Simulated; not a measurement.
# H on a Nb(110) slab cut from the Fm-3m phase: a line through a two-coordinate scan, part 3 of 3

How does the energy of H on a Nb(110) slab cut from the Fm-3m phase (4 atoms of substrate and one adsorbate in a 1 × 1 cell) vary with position of H5 along the second surface vector, from above Nb4, at position of H5 along the first surface vector, from above Nb4 = 0.000?

DFT PBE, scalar-relativistic, plane waves, PAW.

## (7) Grid point (0/6, 3/10) of the map's two axes

Input file input.yaml:

```yaml
crystal:
  lattice:
    - [2.9829001615, 0.0, 0.0]
    - [0.0, 4.2184578637, 0.0]
    - [0.0, 0.0, 19.8127690725]
  atoms:
    - { symbol: Nb, position: [0.5, 0.5, 0.2018900026] }
    - { symbol: Nb, position: [0.0, 0.0, 0.2771672178] }
    - { symbol: Nb, position: [0.5, 0.5, 0.3569599732] }
    - { symbol: Nb, position: [0.0, 0.0, 0.4195662425] }
    - { symbol: H, position: [0.0, 0.3, 0.4885704733] }
basis:
  ecutwfc: 420
kpoints:
  mp_grid: { grid: [9, 6, 1] }
hamiltonian:
  xc: pbe
scf:
  occupations: { method: gaussian, width: 0.1 }
output:
  forces: true
  eigenvalues: true
relax:
  adjacent_minimum: "off"
  f_tol: 0.025
  max_steps: 16
  constraints: [{ sites: [0, 1, 2, 3] }, { sites: [4], fix: xy }]
efield:
  axis: 3
  dipole_correction: true
  ramp_width: 0.04
```

Run with:

```bash
dft run input.yaml --threads 1 --pin off --max-ram 3072MiB --backend cpu --events-out ev --progress --plain --runs-dir out
```

Standard output:

```text
Warning: RAYON_NUM_THREADS=1 ignored (pool sized by the plan → 1); use --threads N
Engine: dft, aarch64-unknown-linux-gnu
Pseudopotentials: kind: paw
Pseudopotential: Nb, paw, valence charge 13, recommended cutoff 420 eV (normal), Nb.paw
Pseudopotential: H, paw, valence charge 1, recommended cutoff 420 eV (normal), H.paw
Functional definition: PBE
  parameter kappa = 0.804
  parameter beta = 0.06672455060314922
  exchange = pbe_x(kappa = kappa, mu = beta*pi^2/3)
  correlation = pbe_c(beta = beta)
Crystal: 5 atoms, lattice volume = 249.309 Å³
Basis set: ecut = 420 eV, 4841 PW (Γ), exchange–correlation on 40×60×270 points (8 copies of the dense FFT grid, shifted against one another)
Bands: 32, of which v1, the nominal top of the filled ones, is band 27 counted from 1 (26 counted from 0)
Symmetry: 2 space group operations
Space group: Pm (ITA 6), of the structure as read, at distance tolerance 6.3e-5 Å
k-points: 20 of 54 (time reversal used)
Non-local potential: Nb, projectors of the file, l = 0: 3, l = 1: 2, l = 2: 2, l = 3: 1
Non-local potential: H, projectors of the file, l = 0: 2, l = 1: 1
PAW form: soft (Blöchl's): semilocal exchange-correlation on the pseudo side does not see the compensation charge
PAW one-centre angular grid: Nb, 590 points (default); XC on 64 Gauss nodes
PAW one-centre angular grid: H, 110 points (default); XC on 64 Gauss nodes
Initial density: superposition of atomic densities (neutral atoms: chi_scale 0, normalization atom), corrected by the library's trained network
Initial wavefunctions: pseudopotential atomic-orbital guess
Functional: x = pbe(κ = 0.804, μ = 0.2195149727645171), c = pbe(β = 0.06672455060314922)
SCF iter   1: F=—  HF=-18219.914282 eV  |F-HF|=—  |Δ(HF+E_count)|=         —  Δρ=5.69e-3  dr2=4.35e-1  ethr=1.77e-3  p=-0.074 e·Å  D=-5.35e-2 V/Å  ΔV_dip=1.06 eV  dr2_dipole=1.54e-1  V_vac-E_F(+/−)=4.89/3.83 eV  ⟨swp⟩=8.2  Hψ=3135  notcnv=0
efield: sawtooth ramp at fractional position 0.8252 (placed from the atoms, in the widest stretch of the axis that holds none; the zero of the levels goes with the place), width 0.0400; the density the first Hamiltonian is built on has a dipole p = -0.074 e·Å; the dipole correction subtracts the counter field D = -5.35e-2 V/Å, which shifts the + side's vacuum level by +1.06 eV against the − side's; the planar-averaged density in the ramp window peaks in size at 6.1e-5 e/Å³
preconditioner: auto → LDOS  [metal: Δε(μ)=0.026 eV  Ē_g=2.737 eV  σ=0.100 eV  W_gap=0.14  n_scr=32 (ndim 8)  ℏωp=10.8 eV  f_vac=0.571  D(μ)=6.68/eV (n_scr^D=44)  β→1.0]
SCF iter   2: F=—  HF=-18219.898893 eV  |F-HF|=—  |Δ(HF+E_count)|=   1.54e-2  Δρ=2.04e-3  dr2=1.39e-2  ethr=8.21e-4  p=-0.101 e·Å  D=-7.35e-2 V/Å  ΔV_dip=1.46 eV  dr2_dipole=6.75e-5  V_vac-E_F(+/−)=5.04/3.59 eV  ⟨swp⟩=1.9  Hψ=850  notcnv=0  defer=1
SCF iter   3: F=—  HF=-18219.898987 eV  |F-HF|=—  |Δ(HF+E_count)|=   9.38e-5  Δρ=9.30e-4  dr2=7.80e-3  ethr=2.62e-5  p=-0.104 e·Å  D=-7.55e-2 V/Å  ΔV_dip=1.49 eV  dr2_dipole=1.67e-3  V_vac-E_F(+/−)=5.07/3.57 eV  ⟨swp⟩=2.1  Hψ=1098  notcnv=0  defer=1
SCF iter   4: F=—  HF=-18219.898351 eV  |F-HF|=—  |Δ(HF+E_count)|=   6.36e-4  Δρ=2.23e-4  dr2=1.73e-4  ethr=1.47e-5  p=-0.106 e·Å  D=-7.68e-2 V/Å  ΔV_dip=1.52 eV  dr2_dipole=4.50e-9  V_vac-E_F(+/−)=5.08/3.56 eV  ⟨swp⟩=2.4  Hψ=1014  notcnv=0  defer=1
SCF iter   5: F=—  HF=-18219.898360 eV  |F-HF|=—  |Δ(HF+E_count)|=   8.80e-6  Δρ=6.83e-5  dr2=2.32e-5  ethr=3.27e-7  p=-0.106 e·Å  D=-7.70e-2 V/Å  ΔV_dip=1.53 eV  dr2_dipole=3.28e-6  V_vac-E_F(+/−)=5.08/3.56 eV  ⟨swp⟩=2.6  Hψ=1139  notcnv=0  defer=1
SCF iter   6: F=-18219.898363 eV  HF=-18219.898366 eV  |F-HF|=2.08e-6  |Δ(HF+E_count)|=   5.78e-6  Δρ=2.27e-5  dr2=3.32e-6  ethr=2.95e-8  p=-0.106 e·Å  D=-7.71e-2 V/Å  ΔV_dip=1.53 eV  dr2_dipole=5.04e-7  V_vac-E_F(+/−)=5.09/3.56 eV  ⟨swp⟩=9.1  Hψ=2985  notcnv=0
SCF 1 converged in 6 iterations: F = -18219.898363 eV  dr2 = 3.32e-6
relax step   1: F+E_penalty+E_count = -18219.89836348 eV  Δ(F+E_penalty+E_count) = +0.000e0 eV  max|allowed force component| = 8.239e-3 eV/Å  Δτ_max = 0.0000 Å  (6 SCF iters, dr2 threshold 1.56e-5 eV, accepted)
Initial density: handed on by an earlier stage of this run
Initial wavefunctions: those handed on with the density
iter 1 solved again at ethr=6.26e-9 eV; its pass at ethr=3.10e-3 eV (dr2=3.32e-6 eV) is discarded
SCF iter   1: F=—  HF=-18219.898320 eV  |F-HF|=—  |Δ(HF+E_count)|=         —  Δρ=2.27e-5  dr2=3.32e-6  ethr=6.26e-9  p=-0.106 e·Å  D=-7.71e-2 V/Å  ΔV_dip=1.53 eV  dr2_dipole=5.03e-7  V_vac-E_F(+/−)=5.09/3.56 eV  ⟨swp⟩=1.0  Hψ=1760  notcnv=0
efield: sawtooth ramp at fractional position 0.8252 (handed on by an earlier solve), width 0.0400; the density the first Hamiltonian is built on has a dipole p = -0.106 e·Å; the dipole correction subtracts the counter field D = -7.71e-2 V/Å, which shifts the + side's vacuum level by +1.53 eV against the − side's; the planar-averaged density in the ramp window peaks in size at 3.3e-6 e/Å³
preconditioner: auto → LDOS  [metal: Δε(μ)=0.002 eV  Ē_g=2.730 eV  σ=0.100 eV  W_gap=0.01  n_scr=32 (ndim 8)  ℏωp=10.8 eV  f_vac=0.571  D(μ)=6.66/eV (n_scr^D=40)  β→1.0]
SCF iter   2: F=—  HF=-18219.898366 eV  |F-HF|=—  |Δ(HF+E_count)|=   4.60e-5  Δρ=1.32e-5  dr2=7.73e-7  ethr=6.26e-9  p=-0.106 e·Å  D=-7.71e-2 V/Å  ΔV_dip=1.53 eV  dr2_dipole=2.05e-8  V_vac-E_F(+/−)=5.09/3.56 eV  ⟨swp⟩=2.0  Hψ=1021  notcnv=0
SCF iter   3: F=—  HF=-18219.898366 eV  |F-HF|=—  |Δ(HF+E_count)|=   4.31e-9  Δρ=5.21e-6  dr2=1.98e-7  ethr=1.46e-9  p=-0.106 e·Å  D=-7.71e-2 V/Å  ΔV_dip=1.53 eV  dr2_dipole=3.75e-8  V_vac-E_F(+/−)=5.09/3.56 eV  ⟨swp⟩=2.0  Hψ=1070  notcnv=0
SCF iter   4: F=-18219.898367 eV  HF=-18219.898367 eV  |F-HF|=1.11e-8  |Δ(HF+E_count)|=   6.59e-8  Δρ=2.01e-6  dr2=2.69e-8  ethr=1.89e-10  p=-0.106 e·Å  D=-7.71e-2 V/Å  ΔV_dip=1.53 eV  dr2_dipole=5.64e-9  V_vac-E_F(+/−)=5.09/3.56 eV  ⟨swp⟩=5.0  Hψ=2214  notcnv=0
SCF 2 converged in 4 iterations: F = -18219.898367 eV  dr2 = 2.69e-8
relax step   2: F+E_penalty+E_count = -18219.89836650 eV  Δ(F+E_penalty+E_count) = -3.026e-6 eV  max|allowed force component| = 8.166e-3 eV/Å  Δτ_max = 0.0000 Å  (4 SCF iters, accepted)
SCF converged after 4 iterations
Free energy (F): -18219.898367 eV
Harris-Foulkes:  -18219.898367 eV  (|F-HF|=1.11e-8)
Internal energy: -18219.865083 eV  (E = F + TS)
E sigma→0 (E₀):  -18219.881725 eV
Entropy (-TS):   -0.033284 eV (-6.657 meV/atom)
Fermi energy:    2.342461 eV
Dipole field:    D = -0.077183 V/Å  (p = -0.106340 e·Å, saw-weighted, corrected)
Work function:   Φ+ = 5.0882 eV   Φ− = 3.5590 eV
Levels:          The Fermi level and band energies are counted from a zero that moves with the ramp; work functions are not
--- Per-component energies (eV) ---
  E_band       = -1090.979056
  E_kinetic    = 1580.493024
  E_local      = -35635.651898  (includes V_loc(G=0)·N_el)
  E_nonlocal   = 483.439217
  E_hartree    = 16884.047535
  E_xc         = -704.086954
  E_vxc        = -853.797501  (∫ρ·V_xc dr)
  E_paw        = -12294.249953  (= ΣΔE_a)
  E_vpaw       = -431.305898  (= ΣTr[D̂ρ^β])
  E_aug_tail   = -0.001085  (compensation charges beyond the density's cutoff)
  E_efield     = 0.004104  (sawtooth field / dipole correction)
  E_vefield    = -2.264258  (∫n·V_field dr)
  E_ewald      = 11466.140926
  E_smearing   = -0.033284  (= −TS)
  E_closure    = -0.000000  (closes the sum)
  Σ components = -18219.898367   (vs F -18219.898367, Δ=0.00e0)
--- Forces (eV/Å), atoms counted from 1 ---
  atom   1  Nb     0.00000000    -0.00079797     1.23193705
  atom   2  Nb     0.00000000    -0.11524219    -1.48784502
  atom   3  Nb     0.00000000    -0.70811445     0.00225977
  atom   4  Nb     0.00000000     0.80818064     0.26180863
  atom   5  H      0.00000000     0.01590912    -0.00816641
  max |Σ_I F_I| component: 6.48e-5 eV/Å
--- Band table (eV; the first three rows and the last of 20) ---
  k-point 0: bands = ["-52.6018", "-52.4343", "-52.3107", "-52.1822", "-28.9549", "-28.8043", "-28.7400", "-28.6693", "-28.4305", "-28.3117", "-28.2666", "-28.2256", "-28.0973", "-28.0068", "-27.8925", "-27.8452", "-3.1156", "-1.6436", "-1.1809", "-0.2062", "-0.1566", "0.0439", "1.1173", "1.5394", "1.8742", "2.1084", "2.5894", "2.6542", "2.8161", "3.3947", "3.8150", "3.8706"]
  k-point 1: bands = ["-52.5973", "-52.4228", "-52.3129", "-52.1961", "-28.9557", "-28.8598", "-28.7850", "-28.5899", "-28.4154", "-28.2967", "-28.2649", "-28.2092", "-28.0692", "-28.0144", "-27.9254", "-27.8700", "-2.8168", "-1.5386", "-1.0072", "-0.5346", "-0.1351", "0.0622", "1.1086", "1.7950", "1.9309", "2.4550", "2.6624", "2.7103", "3.0570", "3.2858", "3.3079", "3.8165"]
  k-point 2: bands = ["-52.5882", "-52.3947", "-52.3159", "-52.2305", "-28.9842", "-28.9381", "-28.7418", "-28.6074", "-28.3680", "-28.2670", "-28.1948", "-28.1607", "-28.0740", "-28.0313", "-27.9768", "-27.9333", "-2.0467", "-1.3406", "-0.9333", "-0.6654", "-0.3385", "0.4088", "1.3919", "1.5678", "2.2526", "2.6278", "2.7580", "2.8370", "2.9735", "3.1619", "3.5645", "3.6862"]
  k-point 19: bands = ["-52.5222", "-52.3130", "-52.2516", "-52.1919", "-29.0169", "-29.0102", "-28.8525", "-28.8049", "-28.6884", "-28.6480", "-28.3931", "-28.3234", "-28.2367", "-28.1405", "-28.0371", "-28.0243", "-0.8143", "-0.6017", "0.1263", "0.2173", "0.5910", "0.8460", "0.9251", "1.6316", "1.8390", "2.0539", "2.2305", "2.6426", "2.9602", "3.7278", "4.1023", "4.1650"]
--- Relaxed structure (2 steps of the walk, 2 accepted, 0 SCFs on fresh bases) ---
  F+E_penalty+E_count = -18219.89836650 eV   max|allowed force component| = 8.166e-3 eV/Å
  atoms:
    - { symbol: Nb, position: [0.5, 0.5, 0.2018900026] }
    - { symbol: Nb, position: [0.0, 0.0, 0.2771672178] }
    - { symbol: Nb, position: [0.5, 0.5, 0.3569599732] }
    - { symbol: Nb, position: [0.0, 0.0, 0.41956624249999996] }
    - { symbol: H, position: [0.0, 0.3, 0.4885704733] }
```

Run time: 25 s. Hardware: 1 thread of Arm Neoverse V1, shared host; peak memory 0.44 GiB.

Step by step:

| step | energy from step 1 (eV/cell) | largest force component (eV/Å) |
| --- | --- | --- |
| 1 | 0.0000 | 0.0082 |
| 2 | 0.0000 | 0.0082 |

Step 1 is the start.

This gives work function 5.09 eV (top face), 3.56 eV (bottom face); dipole along +c -0.106 e·Å per cell.

## (8) Point (0/6, 4/10) of the map's two axes

input.yaml, as its differences from that of step 7:

```diff
@@ -10,3 +10,3 @@
     - { symbol: Nb, position: [0.0, 0.0, 0.4195662425] }
-    - { symbol: H, position: [0.0, 0.3, 0.4885704733] }
+    - { symbol: H, position: [0.0, 0.4, 0.4623247729] }
 basis:
```

Run with:

```bash
dft run input.yaml --threads 1 --pin off --max-ram 3072MiB --backend cpu --events-out ev --progress --plain --runs-dir out
```

Standard output:

```text
[... 85 lines left out ...]
SCF 6 converged in 7 iterations: F = -18220.546560 eV  dr2 = 2.73e-8
relax step   6: F+E_penalty+E_count = -18220.54655960 eV  Δ(F+E_penalty+E_count) = -1.614e-3 eV  max|allowed force component| = 1.430e-4 eV/Å  Δτ_max = 0.0400 Å  (7 SCF iters, accepted)
SCF converged after 7 iterations
Free energy (F): -18220.546560 eV
Harris-Foulkes:  -18220.546560 eV  (|F-HF|=1.79e-8)
Internal energy: -18220.507731 eV  (E = F + TS)
E sigma→0 (E₀):  -18220.527145 eV
Entropy (-TS):   -0.038829 eV (-7.766 meV/atom)
Fermi energy:    2.829100 eV
Dipole field:    D = -0.010455 V/Å  (p = -0.014405 e·Å, saw-weighted, corrected)
Work function:   Φ+ = 3.7835 eV   Φ− = 3.5763 eV
Levels:          The Fermi level and band energies are counted from a zero that moves with the ramp; work functions are not
--- Per-component energies (eV) ---
  E_band       = -1072.479219
  E_kinetic    = 1585.588155
  E_local      = -36244.157511  (includes V_loc(G=0)·N_el)
  E_nonlocal   = 483.546896
  E_hartree    = 17195.429845
  E_xc         = -706.112621
  E_vxc        = -856.542121  (∫ρ·V_xc dr)
  E_paw        = -12294.500906  (= ΣΔE_a)
  E_vpaw       = -431.608551  (= ΣTr[D̂ρ^β])
  E_aug_tail   = -0.001276  (compensation charges beyond the density's cutoff)
  E_efield     = 0.000075  (sawtooth field / dipole correction)
  E_vefield    = -0.177619  (∫n·V_field dr)
  E_ewald      = 11759.699612
  E_smearing   = -0.038829  (= −TS)
  E_closure    = -0.000000  (closes the sum)
  Σ components = -18220.546560   (vs F -18220.546560, Δ=0.00e0)
--- Forces (eV/Å), atoms counted from 1 ---
  atom   1  Nb     0.00000000    -0.00587146     1.40295795
  atom   2  Nb     0.00000000     0.12584302    -1.28970239
  atom   3  Nb     0.00000000     0.20896155    -0.44363063
  atom   4  Nb     0.00000000    -2.95584744     0.33010639
  atom   5  H      0.00000000     2.62691727     0.00014298
  max |Σ_I F_I| component: 1.26e-4 eV/Å
--- Band table (eV; the first three rows and the last of 20) ---
  k-point 0: bands = ["-52.1104", "-52.0075", "-51.8071", "-51.7775", "-28.5620", "-28.3331", "-28.2760", "-28.1920", "-28.0406", "-27.8762", "-27.7926", "-27.7839", "-27.6128", "-27.5102", "-27.4945", "-27.4462", "-4.5803", "-1.8692", "-0.7780", "0.1754", "0.4243", "0.6662", "1.8708", "2.2273", "2.4759", "2.5919", "2.9927", "3.0064", "3.2079", "3.7104", "4.2536", "4.3824"]
[... 3 lines left out ...]
--- Relaxed structure (6 steps of the walk, 6 accepted, 0 SCFs on fresh bases) ---
  F+E_penalty+E_count = -18220.54655960 eV   max|allowed force component| = 1.430e-4 eV/Å
  atoms:
    - { symbol: Nb, position: [0.5, 0.5, 0.2018900026] }
    - { symbol: Nb, position: [0.0, 0.0, 0.2771672178] }
    - { symbol: Nb, position: [0.5, 0.5, 0.3569599732] }
    - { symbol: Nb, position: [0.0, 0.0, 0.41956624249999996] }
    - { symbol: H, position: [0.0, 0.4, 0.42093732236244963] }
```

It took 77 s on 1 thread of Arm Neoverse V1, shared host; peak memory 0.44 GiB.

Over 6 steps the energy fell by 0.343 eV, and no atom moved more than 0.82 Å.

From the log: work function 3.78 eV (top face), 3.58 eV (bottom face); dipole along +c -0.014 e·Å per cell.

## (9) The run at (0/6, 5/10) of the map's two axes

input.yaml, as its differences from that of step 8:

```diff
@@ -10,3 +10,3 @@
     - { symbol: Nb, position: [0.0, 0.0, 0.4195662425] }
-    - { symbol: H, position: [0.0, 0.4, 0.4623247729] }
+    - { symbol: H, position: [0.0, 0.5, 0.3953394421] }
 basis:
```

Run with:

```bash
dft run input.yaml --threads 1 --pin off --max-ram 3072MiB --backend cpu --events-out ev --progress --plain --runs-dir out
```

Standard output:

```text
[... 85 lines left out ...]
SCF 6 converged in 5 iterations: F = -18220.965394 eV  dr2 = 9.99e-8
relax step   6: F+E_penalty+E_count = -18220.96539398 eV  Δ(F+E_penalty+E_count) = -3.452e-4 eV  max|allowed force component| = 3.219e-3 eV/Å  Δτ_max = 0.0141 Å  (5 SCF iters, accepted)
SCF converged after 5 iterations
Free energy (F): -18220.965394 eV
Harris-Foulkes:  -18220.965394 eV  (|F-HF|=8.29e-8)
Internal energy: -18220.927106 eV  (E = F + TS)
E sigma→0 (E₀):  -18220.946250 eV
Entropy (-TS):   -0.038288 eV (-7.658 meV/atom)
Fermi energy:    2.854723 eV
Dipole field:    D = -0.010185 V/Å  (p = -0.014032 e·Å, saw-weighted, corrected)
Work function:   Φ+ = 3.7694 eV   Φ− = 3.5676 eV
Levels:          The Fermi level and band energies are counted from a zero that moves with the ramp; work functions are not
--- Per-component energies (eV) ---
  E_band       = -1072.590248
  E_kinetic    = 1582.809296
  E_local      = -36192.633874  (includes V_loc(G=0)·N_el)
  E_nonlocal   = 483.111131
  E_hartree    = 17170.438578
  E_xc         = -705.379051
  E_vxc        = -855.570950  (∫ρ·V_xc dr)
  E_paw        = -12294.264754  (= ΣΔE_a)
  E_vpaw       = -431.253777  (= ΣTr[D̂ρ^β])
  E_aug_tail   = -0.001149  (compensation charges beyond the density's cutoff)
  E_efield     = 0.000071  (sawtooth field / dipole correction)
  E_vefield    = 0.056565  (∫n·V_field dr)
  E_ewald      = 11734.992646
  E_smearing   = -0.038288  (= −TS)
  E_closure    = 0.000000  (closes the sum)
  Σ components = -18220.965394   (vs F -18220.965394, Δ=0.00e0)
--- Forces (eV/Å), atoms counted from 1 ---
  atom   1  Nb     0.00000000     0.00000000     1.43961816
  atom   2  Nb     0.00000000     0.00000000    -1.23417701
  atom   3  Nb     0.00000000     0.00000000    -0.29224789
  atom   4  Nb     0.00000000     0.00000000     0.09025648
  atom   5  H      0.00000000     0.00000000    -0.00321896
  max |Σ_I F_I| component: 2.31e-4 eV/Å
--- Band table (eV; the first three rows and the last of 20) ---
  k-point 0: bands = ["-52.1008", "-52.0642", "-51.8414", "-51.7781", "-28.5689", "-28.3486", "-28.2703", "-28.2373", "-28.0379", "-27.8885", "-27.7911", "-27.7763", "-27.6379", "-27.5400", "-27.4967", "-27.4660", "-4.5276", "-1.8470", "-0.7829", "0.1559", "0.4337", "0.6782", "1.8734", "2.2799", "2.4726", "2.5609", "3.0215", "3.0236", "3.2420", "3.7593", "4.2804", "4.3586"]
[... 3 lines left out ...]
--- Relaxed structure (6 steps of the walk, 6 accepted, 0 SCFs on fresh bases) ---
  F+E_penalty+E_count = -18220.96539398 eV   max|allowed force component| = 3.219e-3 eV/Å
  atoms:
    - { symbol: Nb, position: [0.5, 0.5, 0.2018900026] }
    - { symbol: Nb, position: [0.0, 0.0, 0.2771672178] }
    - { symbol: Nb, position: [0.5, 0.5, 0.3569599732] }
    - { symbol: Nb, position: [0.0, 0.0, 0.41956624249999996] }
    - { symbol: H, position: [0.0, 0.5, 0.4256247888820874] }
```

It took 80 s on 1 thread of Arm Neoverse V1, shared host; peak memory 0.44 GiB.

Over 6 steps the energy fell by 0.836 eV, and no atom moved more than 0.60 Å.

This gives work function 3.77 eV (top face), 3.57 eV (bottom face); dipole along +c -0.014 e·Å per cell.

## (10) The line in numbers

This closing draws on all 3 parts.

```
position of H5 along the second surface vector, from above Nb4  step  energy (eV)  slope (eV per unit fraction)  height above the surface (Å)  work function of the top face (eV)  dipole moment (e·Å)
                                                           0.0     3         0.90                           0.0                          1.81                                6.22               −0.182
                                                           0.1     4         0.93                           0.6                          1.76                                6.10               −0.174
                                                           0.2     6         1.00                           0.9                          1.63                                5.75               −0.150
                                                           0.3     7         1.07                          −0.1                          1.37                                5.09               −0.106
                                                           0.4     8         0.42                         −11.1                          0.03                                3.78               −0.014
                                                           0.5     9         0.00                           0.0                          0.12                                3.77               −0.014
                                                           0.6     –         0.42                          11.1                          0.03                                3.78               −0.014
                                                           0.7     –         1.07                           0.1                          1.37                                5.09               −0.106
                                                           0.8     –         1.00                          −0.9                          1.63                                5.75               −0.150
                                                           0.9     –         0.93                          −0.6                          1.76                                6.10               −0.174
```

Energies count from the lowest point of the line. Rows without a step come from runs not printed here or follow by symmetry. Slopes come from the forces (and the stress, where the cell changes), not from differences of energies.

```
                                                                                                   run                                                         outcome
step 5, run with dispersion d4, occupations.method fermi_dirac, occupations.width 0.2 (against step 4)  -179.8 meV/atom; the largest force goes from 1.45 to 1.28 eV/Å
```

Along the line the energy is lowest at 0.5. The line crosses 2 dips; the next, at 0.0, lies 0.90 eV higher. The highest point computed, at 0.3, lies 1.07 eV above the lowest. This is one cut through a surface in two coordinates; it holds the lowest point sampled, which need not be a minimum.
